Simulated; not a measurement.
# C₇H₉F₉GeO₃: single points with varied inputs

Aim: run C₇H₉F₉GeO₃ under a spread of inputs, and see what each costs and gives.

Computed with an electronic-structure code, Gaussian basis. Level: the settings change from run to run.

## (1) The molecule

An earlier PBE0-D4 in a triple-zeta def2 set relaxation fixed the geometry.

29 atoms, charge 0, spin multiplicity 1.

Atoms are counted from 1 here; the program's logs count them from 0.

Bond lengths: C1–Ge2 1.918 Å, C1–H21 1.090 Å, C1–H22 1.089 Å, C1–H23 1.090 Å, Ge2–O3 1.780 Å, Ge2–O9 1.767 Å, Ge2–O15 1.770 Å, O3–C4 1.391 Å, C4–C5 1.515 Å, C4–H24 1.094 Å, C4–H25 1.096 Å, C5–F6 1.335 Å, C5–F7 1.345 Å, C5–F8 1.334 Å, O9–C10 1.394 Å, C10–C11 1.515 Å, C10–H26 1.095 Å, C10–H27 1.093 Å and more. Angles: Ge2–C1–H21 107.9°, Ge2–C1–H22 110.5°, Ge2–C1–H23 109.9°, H21–C1–H22 109.3°, H21–C1–H23 108.9°, H22–C1–H23 110.4°, C1–Ge2–O3 117.4°, C1–Ge2–O9 109.1°, C1–Ge2–O15 110.9°, O3–Ge2–O9 106.5°, O3–Ge2–O15 105.0°, O9–Ge2–O15 107.4°, Ge2–O3–C4 123.8°, O3–C4–C5 111.1°, O3–C4–H24 109.2°, O3–C4–H25 113.8°, C5–C4–H24 107.4°, C5–C4–H25 107.2° and more.

## (2) BHLYP/def2-TZVPD

in.yaml reads:

```yaml
crystal:
  periodic: [false, false, false]
  atoms:
    - {symbol: C, position_ang: [0.805111, 2.035368, 1.442162]}
    - {symbol: Ge, position_ang: [0.516899, 0.318554, 0.637677]}
    - {symbol: O, position_ang: [-0.543748, 0.250264, -0.790489]}
    - {symbol: C, position_ang: [-1.066391, 1.374059, -1.420940]}
    - {symbol: C, position_ang: [-0.117987, 1.896327, -2.480928]}
    - {symbol: F, position_ang: [-0.635074, 2.969850, -3.083666]}
    - {symbol: F, position_ang: [1.060309, 2.257544, -1.943499]}
    - {symbol: F, position_ang: [0.143580, 0.982338, -3.416829]}
    - {symbol: O, position_ang: [2.073020, -0.353261, 0.138962]}
    - {symbol: C, position_ang: [2.249775, -1.166394, -0.979138]}
    - {symbol: C, position_ang: [1.922049, -2.618089, -0.695331]}
    - {symbol: F, position_ang: [0.622650, -2.784872, -0.400918]}
    - {symbol: F, position_ang: [2.625421, -3.110520, 0.323313]}
    - {symbol: F, position_ang: [2.186126, -3.362275, -1.776537]}
    - {symbol: O, position_ang: [-0.200898, -0.810751, 1.796815]}
    - {symbol: C, position_ang: [-1.461139, -1.376058, 1.624089]}
    - {symbol: C, position_ang: [-2.541296, -0.470606, 2.178329]}
    - {symbol: F, position_ang: [-2.524307, 0.737185, 1.577346]}
    - {symbol: F, position_ang: [-3.750652, -1.000959, 1.974404]}
    - {symbol: F, position_ang: [-2.403692, -0.251666, 3.486066]}
    - {symbol: H, position_ang: [1.466523, 1.897453, 2.297983]}
    - {symbol: H, position_ang: [1.272507, 2.715620, 0.732147]}
    - {symbol: H, position_ang: [-0.142537, 2.444307, 1.791724]}
    - {symbol: H, position_ang: [-1.999731, 1.102899, -1.922346]}
    - {symbol: H, position_ang: [-1.279427, 2.204950, -0.737958]}
    - {symbol: H, position_ang: [1.637427, -0.861502, -1.834275]}
    - {symbol: H, position_ang: [3.302007, -1.127043, -1.273087]}
    - {symbol: H, position_ang: [-1.708792, -1.575060, 0.577063]}
    - {symbol: H, position_ang: [-1.507722, -2.317672, 2.177863]}
basis:
  gaussian: {orbitals: def2-TZVPD}
hamiltonian: {xc: {name: BHLYP}}
```

Run with:

```bash
$ dft run in.yaml --threads 11 --pin off --events-out ev --progress --plain --max-ram 110592MiB --backend cuda --devices 0, --max-vram 75GiB
```

The program printed:

```text
Functional definition: BHLYP
  name "BHLYP"
  cite "Becke, J. Chem. Phys. 98, 1372 (1993) doi:10.1063/1.464304"
  cite "Becke, Phys. Rev. A 38, 3098 (1988) doi:10.1103/PhysRevA.38.3098"
  cite "Lee, Yang & Parr, Phys. Rev. B 37, 785 (1988) doi:10.1103/PhysRevB.37.785"
  parameter a = 0.5
  exchange = (1 - a)*b88_x + a*exact_x
  correlation = lyp_c
5114 factors; their error is unknown
mean field evaluation 1: about -94502.9879 eV, gradient 1.0e2 eV
mean field evaluation 2: about -94502.5897 eV, gradient 1.1e2 eV
mean field evaluation 4: about -94518.9553 eV, gradient 3.8e0 eV
mean field evaluation 8: about -94518.9823 eV, gradient 5.6e-2 eV
mean field evaluation 16: about -94519.6174 eV, gradient 5.0e-4 eV
mean field -94519.61743864 eV, -3473.5318731722 hartree, gradient 7.1e-5 eV, S^2 0.000000; 0 other end points of the search recorded, 0 dependent functions left out
reference -94519.61777758 eV, -3473.5318856280 hartree; 94, 94 occupied and 780, 780 virtual orbitals, 5114 factors
Total energy: -94519.61777758 eV, -3473.5318856280 hartree
```

Run time: 4.7 s. Hardware: 1 × H100 with 11 threads, shared host.

## (3) SPW92/cc-pVTZ-DK

Options: multiplicity 3, coordinates scaled by 0.92, a point charge of 0.50 e beside it, relativity set to none.

in.yaml reads:

```yaml
crystal:
  periodic: [false, false, false]
  atoms:
    - {symbol: C, position_ang: [0.740702, 1.872539, 1.326789]}
    - {symbol: Ge, position_ang: [0.475547, 0.293069, 0.586663]}
    - {symbol: O, position_ang: [-0.500248, 0.230243, -0.727250]}
    - {symbol: C, position_ang: [-0.981080, 1.264134, -1.307265]}
    - {symbol: C, position_ang: [-0.108548, 1.744621, -2.282454]}
    - {symbol: F, position_ang: [-0.584268, 2.732262, -2.836972]}
    - {symbol: F, position_ang: [0.975484, 2.076941, -1.788019]}
    - {symbol: F, position_ang: [0.132094, 0.903751, -3.143483]}
    - {symbol: O, position_ang: [1.907178, -0.325000, 0.127845]}
    - {symbol: C, position_ang: [2.069793, -1.073082, -0.900807]}
    - {symbol: C, position_ang: [1.768285, -2.408642, -0.639704]}
    - {symbol: F, position_ang: [0.572838, -2.562082, -0.368845]}
    - {symbol: F, position_ang: [2.415387, -2.861678, 0.297448]}
    - {symbol: F, position_ang: [2.011236, -3.093293, -1.634414]}
    - {symbol: O, position_ang: [-0.184826, -0.745891, 1.653070]}
    - {symbol: C, position_ang: [-1.344248, -1.265973, 1.494162]}
    - {symbol: C, position_ang: [-2.337992, -0.432958, 2.004063]}
    - {symbol: F, position_ang: [-2.322363, 0.678210, 1.451158]}
    - {symbol: F, position_ang: [-3.450600, -0.920882, 1.816452]}
    - {symbol: F, position_ang: [-2.211397, -0.231533, 3.207180]}
    - {symbol: H, position_ang: [1.349201, 1.745657, 2.114144]}
    - {symbol: H, position_ang: [1.170706, 2.498370, 0.673575]}
    - {symbol: H, position_ang: [-0.131134, 2.248763, 1.648386]}
    - {symbol: H, position_ang: [-1.839752, 1.014667, -1.768558]}
    - {symbol: H, position_ang: [-1.177073, 2.028554, -0.678921]}
    - {symbol: H, position_ang: [1.506433, -0.792582, -1.687533]}
    - {symbol: H, position_ang: [3.037847, -1.036880, -1.171240]}
    - {symbol: H, position_ang: [-1.572089, -1.449055, 0.530898]}
    - {symbol: H, position_ang: [-1.387104, -2.132258, 2.003634]}
basis:
  gaussian: {orbitals: cc-pVTZ-DK, point_charges: [{charge: 0.50, position_ang: [6.016, -0.601, 0.701]}]}
magnetization: {spin_polarized: true, initial_magnetization: 2}
hamiltonian: {xc: {name: SPW92}, pseudopotentials: {relativity: none}}
```

Launched as before.

The program printed (excerpt; [...] marks lines left out):

```text
Functional definition: SPW92
  name "SPW92"
  cite "Dirac, Proc. Camb. Phil. Soc. 26, 376 (1930) doi:10.1017/S0305004100016108"
  cite "Slater, Phys. Rev. 81, 385 (1951) doi:10.1103/PhysRev.81.385"
  cite "Perdew & Wang, Phys. Rev. B 45, 13244 (1992) doi:10.1103/PhysRevB.45.13244"
[...]
3883 factors; their error is unknown
[...]
mean field -93814.45352702 eV, -3447.6175773974 hartree, gradient 5.3e-6 eV, S^2 2.000732; 10 other end points of the search recorded, 0 dependent functions left out
reference -93814.45357420 eV, -3447.6175791315 hartree; 95, 93 occupied and 644, 646 virtual orbitals, 3883 factors
WARN: the results are in doubt because the basis set is contracted for relativity, which is off
Total energy: -93814.45357420 eV, -3447.6175791315 hartree
In doubt: the basis set is contracted for relativity, which is off
```

It took 21 s on 1 × H100 with 11 threads, shared host.

⟨S²⟩ 2.001. The log holds a warning on this run.

## (4) r2SCAN/def2-TZVPP

in.yaml reads:

```yaml
crystal:
  periodic: [false, false, false]
  atoms:
    - {symbol: C, position_ang: [0.805111, 2.035368, 1.442162]}
    - {symbol: Ge, position_ang: [0.516899, 0.318554, 0.637677]}
    - {symbol: O, position_ang: [-0.543748, 0.250264, -0.790489]}
    - {symbol: C, position_ang: [-1.066391, 1.374059, -1.420940]}
    - {symbol: C, position_ang: [-0.117987, 1.896327, -2.480928]}
    - {symbol: F, position_ang: [-0.635074, 2.969850, -3.083666]}
    - {symbol: F, position_ang: [1.060309, 2.257544, -1.943499]}
    - {symbol: F, position_ang: [0.143580, 0.982338, -3.416829]}
    - {symbol: O, position_ang: [2.073020, -0.353261, 0.138962]}
    - {symbol: C, position_ang: [2.249775, -1.166394, -0.979138]}
    - {symbol: C, position_ang: [1.922049, -2.618089, -0.695331]}
    - {symbol: F, position_ang: [0.622650, -2.784872, -0.400918]}
    - {symbol: F, position_ang: [2.625421, -3.110520, 0.323313]}
    - {symbol: F, position_ang: [2.186126, -3.362275, -1.776537]}
    - {symbol: O, position_ang: [-0.200898, -0.810751, 1.796815]}
    - {symbol: C, position_ang: [-1.461139, -1.376058, 1.624089]}
    - {symbol: C, position_ang: [-2.541296, -0.470606, 2.178329]}
    - {symbol: F, position_ang: [-2.524307, 0.737185, 1.577346]}
    - {symbol: F, position_ang: [-3.750652, -1.000959, 1.974404]}
    - {symbol: F, position_ang: [-2.403692, -0.251666, 3.486066]}
    - {symbol: H, position_ang: [1.466523, 1.897453, 2.297983]}
    - {symbol: H, position_ang: [1.272507, 2.715620, 0.732147]}
    - {symbol: H, position_ang: [-0.142537, 2.444307, 1.791724]}
    - {symbol: H, position_ang: [-1.999731, 1.102899, -1.922346]}
    - {symbol: H, position_ang: [-1.279427, 2.204950, -0.737958]}
    - {symbol: H, position_ang: [1.637427, -0.861502, -1.834275]}
    - {symbol: H, position_ang: [3.302007, -1.127043, -1.273087]}
    - {symbol: H, position_ang: [-1.708792, -1.575060, 0.577063]}
    - {symbol: H, position_ang: [-1.507722, -2.317672, 2.177863]}
basis:
  gaussian: {orbitals: def2-TZVPP}
hamiltonian: {xc: {name: r2SCAN}}
output: {forces: true}
```

The command is unchanged.

The program printed (excerpt; [...] marks lines left out):

```text
Functional definition: r2SCAN
  name "r2SCAN"
  cite "Furness, Kaplan, Ning, Perdew & Sun, J. Phys. Chem. Lett. 11, 8208 (2020) doi:10.1021/acs.jpclett.0c02405"
  cite "Furness, Kaplan, Ning, Perdew & Sun, J. Phys. Chem. Lett. 11, 9248 (2020) doi:10.1021/acs.jpclett.0c03077"
  parent r2scan
[...]
4006 factors; their error is unknown
[...]
mean field -94519.52294703 eV, -3473.5284006696 hartree, gradient 5.1e-5 eV, S^2 0.000000; 0 other end points of the search recorded, 0 dependent functions left out
[...]
reference -94519.52296198 eV, -3473.5284012192 hartree; 94, 94 occupied and 669, 669 virtual orbitals, 4006 factors
Total energy: -94519.52296198 eV, -3473.5284012192 hartree
Atom 0 at     0.805111     2.035368     1.442162 Å, force     0.020294     0.037949     0.026383 eV/Å
Atom 1 at     0.516899     0.318554     0.637677 Å, force    -0.035532     0.100864    -0.019249 eV/Å
[...]
Atom 19 at    -2.403692    -0.251666     3.486066 Å, force     0.050623     0.070087     0.387501 eV/Å
Atom 20 at     1.466523     1.897453     2.297983 Å, force    -0.010191     0.003090    -0.011569 eV/Å
Atom 21 at     1.272507     2.715620     0.732147 Å, force    -0.008822    -0.013534     0.016098 eV/Å
Atom 22 at    -0.142537     2.444307     1.791724 Å, force     0.019723    -0.008699    -0.005422 eV/Å
Atom 23 at    -1.999731     1.102899    -1.922346 Å, force    -0.008685    -0.000005    -0.009224 eV/Å
Atom 24 at    -1.279427     2.204950    -0.737958 Å, force     0.001541     0.023418     0.019997 eV/Å
Atom 25 at     1.637427    -0.861502    -1.834275 Å, force    -0.019241     0.008448    -0.016952 eV/Å
Atom 26 at     3.302007    -1.127043    -1.273087 Å, force     0.008684    -0.003131     0.000935 eV/Å
Atom 27 at    -1.708792    -1.575060     0.577063 Å, force    -0.006771    -0.001800    -0.017939 eV/Å
Atom 28 at    -1.507722    -2.317672     2.177863 Å, force    -0.002705    -0.005848     0.007434 eV/Å
Dipole moment:    -0.057283     0.452900    -0.034058 e Å
```

Run time: 4.5 s. Hardware: 1 × H100 with 11 threads, shared host.

Largest force 0.438 eV/Å, dipole 2.20 D.

## (5) wB97X-V/def2-TZVPD

Set apart from the defaults: unrestricted orbitals.

in.yaml: that of step 4 with these lines changed.

```diff
@@ -33,4 +33,4 @@
 basis:
-  gaussian: {orbitals: def2-TZVPP}
-hamiltonian: {xc: {name: r2SCAN}}
-output: {forces: true}
+  gaussian: {orbitals: def2-TZVPD}
+magnetization: {spin_polarized: true, initial_magnetization: 0}
+hamiltonian: {xc: {name: wB97X-V}}
```

Launched as before.

The program printed (excerpt; [...] marks lines left out):

```text
Functional definition: wB97X-V
  name "wB97X-V"
  cite "Mardirossian & Head-Gordon, Phys. Chem. Chem. Phys. 16, 9904 (2014) doi:10.1039/C3CP54374A"
  cite "Becke, J. Chem. Phys. 107, 8554 (1997) doi:10.1063/1.475007"
  cite "Vydrov & Van Voorhis, J. Chem. Phys. 133, 244103 (2010) doi:10.1063/1.3521275"
[...]
      + integral(e_c_pw_opposite_spin*poly(b97_u_opposite, cos0, cos1)) + vv10(b, c)
4416 factors; their error is unknown
1282 factors; integrals over basis functions are off by at most 2.3e-5 eV
[...]
mean field -94519.79604768 eV, -3473.5384369334 hartree, gradient 5.9e-5 eV, S^2 0.000000; 0 other end points of the search recorded, 0 dependent functions left out
reference -94519.79604257 eV, -3473.5384367455 hartree; 94, 94 occupied and 780, 780 virtual orbitals, 4416 factors
Total energy: -94519.79604257 eV, -3473.5384367455 hartree
```

It took 11 s on 1 × H100 with 11 threads, shared host.

⟨S²⟩ 0.000.

## (6) r2SCANh/6-31G*

Options: multiplicity 3, restricted open-shell orbitals, atoms shaken by 0.15 Å, D3(BJ) dispersion.

in.yaml reads:

```yaml
crystal:
  periodic: [false, false, false]
  atoms:
    - {symbol: C, position_ang: [0.800795, 1.909525, 1.430194]}
    - {symbol: Ge, position_ang: [0.382575, 0.645784, 0.534680]}
    - {symbol: O, position_ang: [-0.323440, 0.092473, -0.456992]}
    - {symbol: C, position_ang: [-1.042839, 1.245954, -1.442778]}
    - {symbol: C, position_ang: [-0.198464, 1.609084, -2.431019]}
    - {symbol: F, position_ang: [-0.476840, 3.055622, -2.987151]}
    - {symbol: F, position_ang: [0.950689, 2.533554, -1.968862]}
    - {symbol: F, position_ang: [0.268119, 1.043959, -3.445640]}
    - {symbol: O, position_ang: [1.896463, -0.380108, 0.302971]}
    - {symbol: C, position_ang: [2.298043, -1.146661, -1.093392]}
    - {symbol: C, position_ang: [1.866390, -2.691066, -0.511037]}
    - {symbol: F, position_ang: [0.821364, -2.900260, -0.419276]}
    - {symbol: F, position_ang: [2.616893, -2.926971, 0.073571]}
    - {symbol: F, position_ang: [2.446240, -3.450971, -1.596820]}
    - {symbol: O, position_ang: [-0.141098, -0.887131, 1.781297]}
    - {symbol: C, position_ang: [-1.528479, -1.326709, 1.373507]}
    - {symbol: C, position_ang: [-2.453566, -0.450034, 2.169690]}
    - {symbol: F, position_ang: [-2.379505, 0.619798, 1.775199]}
    - {symbol: F, position_ang: [-3.898244, -1.058362, 2.093979]}
    - {symbol: F, position_ang: [-2.360537, -0.325098, 3.547920]}
    - {symbol: H, position_ang: [1.382630, 1.937759, 2.521857]}
    - {symbol: H, position_ang: [1.278817, 2.903078, 0.740884]}
    - {symbol: H, position_ang: [0.004991, 2.389564, 1.834273]}
    - {symbol: H, position_ang: [-1.903106, 1.049100, -1.811870]}
    - {symbol: H, position_ang: [-1.339139, 2.118556, -0.338504]}
    - {symbol: H, position_ang: [1.652651, -1.164826, -2.015680]}
    - {symbol: H, position_ang: [3.352704, -1.035478, -1.186329]}
    - {symbol: H, position_ang: [-1.550666, -1.775433, 0.597609]}
    - {symbol: H, position_ang: [-1.533371, -2.284209, 2.008695]}
basis:
  gaussian: {orbitals: "6-31G*"}
magnetization: {spin_polarized: false, initial_magnetization: 2}
hamiltonian: {xc: {name: r2SCANh}, dispersion: d3bj}
```

Run with:

```bash
$ dft run in.yaml --threads 11 --pin off --events-out ev --progress --plain --max-ram 110592MiB --backend cpu
```

The program printed (excerpt; [...] marks lines left out):

```text
Warning: the engine holds no damping parameters fitted to this dispersion correction and functional, so the run takes those fitted to r2scanh beside the three-body term, which d3bj leaves out (hamiltonian.dispersion, under Limitations)
Functional definition: r2SCANh
  name "r2SCANh"
  cite "Bursch, Neugebauer, Ehlert & Grimme, J. Chem. Phys. 156, 134105 (2022) doi:10.1063/5.0086040"
  cite "Furness, Kaplan, Ning, Perdew & Sun, J. Phys. Chem. Lett. 11, 8208 (2020) doi:10.1021/acs.jpclett.0c02405"
  cite "Furness, Kaplan, Ning, Perdew & Sun, J. Phys. Chem. Lett. 11, 9248 (2020) doi:10.1021/acs.jpclett.0c03077"
  parent r2scan
[...]
3122 factors; integrals over basis functions are off by at most 1.4e-3 eV
[...]
mean field -94456.74642876 eV, -3471.2214061747 hartree, gradient 2.7e-5 eV, S^2 2.000000; 10 other end points of the search recorded, 0 dependent functions left out
reference -94456.74643918 eV, -3471.2214065574 hartree; 95, 93 occupied and 243, 245 virtual orbitals, 3122 factors
Total energy: -94457.03387356 eV, -3471.2319695762 hartree
```

It took 3.3 min on 11 threads, shared host; peak memory 3.1 GiB.

## (7) wB97M-V/x2c-TZVPPall

Options: unrestricted orbitals, finite nuclei.

in.yaml reads:

```yaml
crystal:
  periodic: [false, false, false]
  atoms:
    - {symbol: C, position_ang: [0.805111, 2.035368, 1.442162]}
    - {symbol: Ge, position_ang: [0.516899, 0.318554, 0.637677]}
    - {symbol: O, position_ang: [-0.543748, 0.250264, -0.790489]}
    - {symbol: C, position_ang: [-1.066391, 1.374059, -1.420940]}
    - {symbol: C, position_ang: [-0.117987, 1.896327, -2.480928]}
    - {symbol: F, position_ang: [-0.635074, 2.969850, -3.083666]}
    - {symbol: F, position_ang: [1.060309, 2.257544, -1.943499]}
    - {symbol: F, position_ang: [0.143580, 0.982338, -3.416829]}
    - {symbol: O, position_ang: [2.073020, -0.353261, 0.138962]}
    - {symbol: C, position_ang: [2.249775, -1.166394, -0.979138]}
    - {symbol: C, position_ang: [1.922049, -2.618089, -0.695331]}
    - {symbol: F, position_ang: [0.622650, -2.784872, -0.400918]}
    - {symbol: F, position_ang: [2.625421, -3.110520, 0.323313]}
    - {symbol: F, position_ang: [2.186126, -3.362275, -1.776537]}
    - {symbol: O, position_ang: [-0.200898, -0.810751, 1.796815]}
    - {symbol: C, position_ang: [-1.461139, -1.376058, 1.624089]}
    - {symbol: C, position_ang: [-2.541296, -0.470606, 2.178329]}
    - {symbol: F, position_ang: [-2.524307, 0.737185, 1.577346]}
    - {symbol: F, position_ang: [-3.750652, -1.000959, 1.974404]}
    - {symbol: F, position_ang: [-2.403692, -0.251666, 3.486066]}
    - {symbol: H, position_ang: [1.466523, 1.897453, 2.297983]}
    - {symbol: H, position_ang: [1.272507, 2.715620, 0.732147]}
    - {symbol: H, position_ang: [-0.142537, 2.444307, 1.791724]}
    - {symbol: H, position_ang: [-1.999731, 1.102899, -1.922346]}
    - {symbol: H, position_ang: [-1.279427, 2.204950, -0.737958]}
    - {symbol: H, position_ang: [1.637427, -0.861502, -1.834275]}
    - {symbol: H, position_ang: [3.302007, -1.127043, -1.273087]}
    - {symbol: H, position_ang: [-1.708792, -1.575060, 0.577063]}
    - {symbol: H, position_ang: [-1.507722, -2.317672, 2.177863]}
basis:
  gaussian: {orbitals: x2c-TZVPPall, nuclear_model: gaussian}
magnetization: {spin_polarized: true, initial_magnetization: 0}
hamiltonian: {xc: {name: wB97M-V}}
output: {forces: true}
```

Run with:

```bash
$ dft run in.yaml --threads 11 --pin off --events-out ev --progress --plain --max-ram 110592MiB --backend cuda --devices 0, --max-vram 75GiB
```

The program printed (excerpt; [...] marks lines left out):

```text
Functional definition: wB97M-V
  name "wB97M-V"
  cite "Mardirossian & Head-Gordon, J. Chem. Phys. 144, 214110 (2016) doi:10.1063/1.4952647"
  cite "Becke, J. Chem. Phys. 107, 8554 (1997) doi:10.1063/1.475007"
  cite "Vydrov & Van Voorhis, J. Chem. Phys. 133, 244103 (2010) doi:10.1063/1.3521275"
  # Of w^i u^j: cxij and so on, Table III.
[...]
  gx(w, u) = 1 - cx + cx01*u + cx10*w
  gss(w, u) = css00 + css04*u^4 + css10*w + css20*w^2 + css43*w^4*u^3
  gos(w, u) = cos00 + cos10*w + (cos20 + cos21*u)*w^2 + (cos60 + cos61*u)*w^6
[...]
      + integral(e_c_pw_mod_opposite_spin*gos(b97_w_opposite, b97_u_opposite)) + vv10(b, c)
4056 factors; their error is unknown
851 factors; integrals over basis functions are off by at most 4.3e-6 eV
[...]
Atom 19 at    -2.403692    -0.251666     3.486066 Å, force     0.032142     0.043064     0.239453 eV/Å
Atom 20 at     1.466523     1.897453     2.297983 Å, force    -0.052808    -0.006094    -0.071750 eV/Å
Atom 21 at     1.272507     2.715620     0.732147 Å, force    -0.036480    -0.063763     0.035294 eV/Å
Atom 22 at    -0.142537     2.444307     1.791724 Å, force     0.056011    -0.042726    -0.031246 eV/Å
Atom 23 at    -1.999731     1.102899    -1.922346 Å, force     0.082273     0.026526     0.035465 eV/Å
Atom 24 at    -1.279427     2.204950    -0.737958 Å, force     0.029064    -0.053449    -0.035944 eV/Å
Atom 25 at     1.637427    -0.861502    -1.834275 Å, force     0.029172    -0.021729     0.062527 eV/Å
Atom 26 at     3.302007    -1.127043    -1.273087 Å, force    -0.091527    -0.013780     0.026769 eV/Å
Atom 27 at    -1.708792    -1.575060     0.577063 Å, force     0.019655     0.022935     0.070896 eV/Å
Atom 28 at    -1.507722    -2.317672     2.177863 Å, force    -0.003512     0.085088    -0.041753 eV/Å
Dipole moment:    -0.066139     0.470715    -0.041209 e Å
```

It took 14 s on 1 × H100 with 11 threads, shared host; peak host memory 3.1 GiB.

Largest force 0.349 eV/Å, dipole 2.29 D, ⟨S²⟩ 0.000.

(Part 1 of 2 ends here.)

Hardware for the timed runs behind this: 11 threads (processor not recorded), plus one NVIDIA H100 GPU for 5 of the runs. The program was a development build.
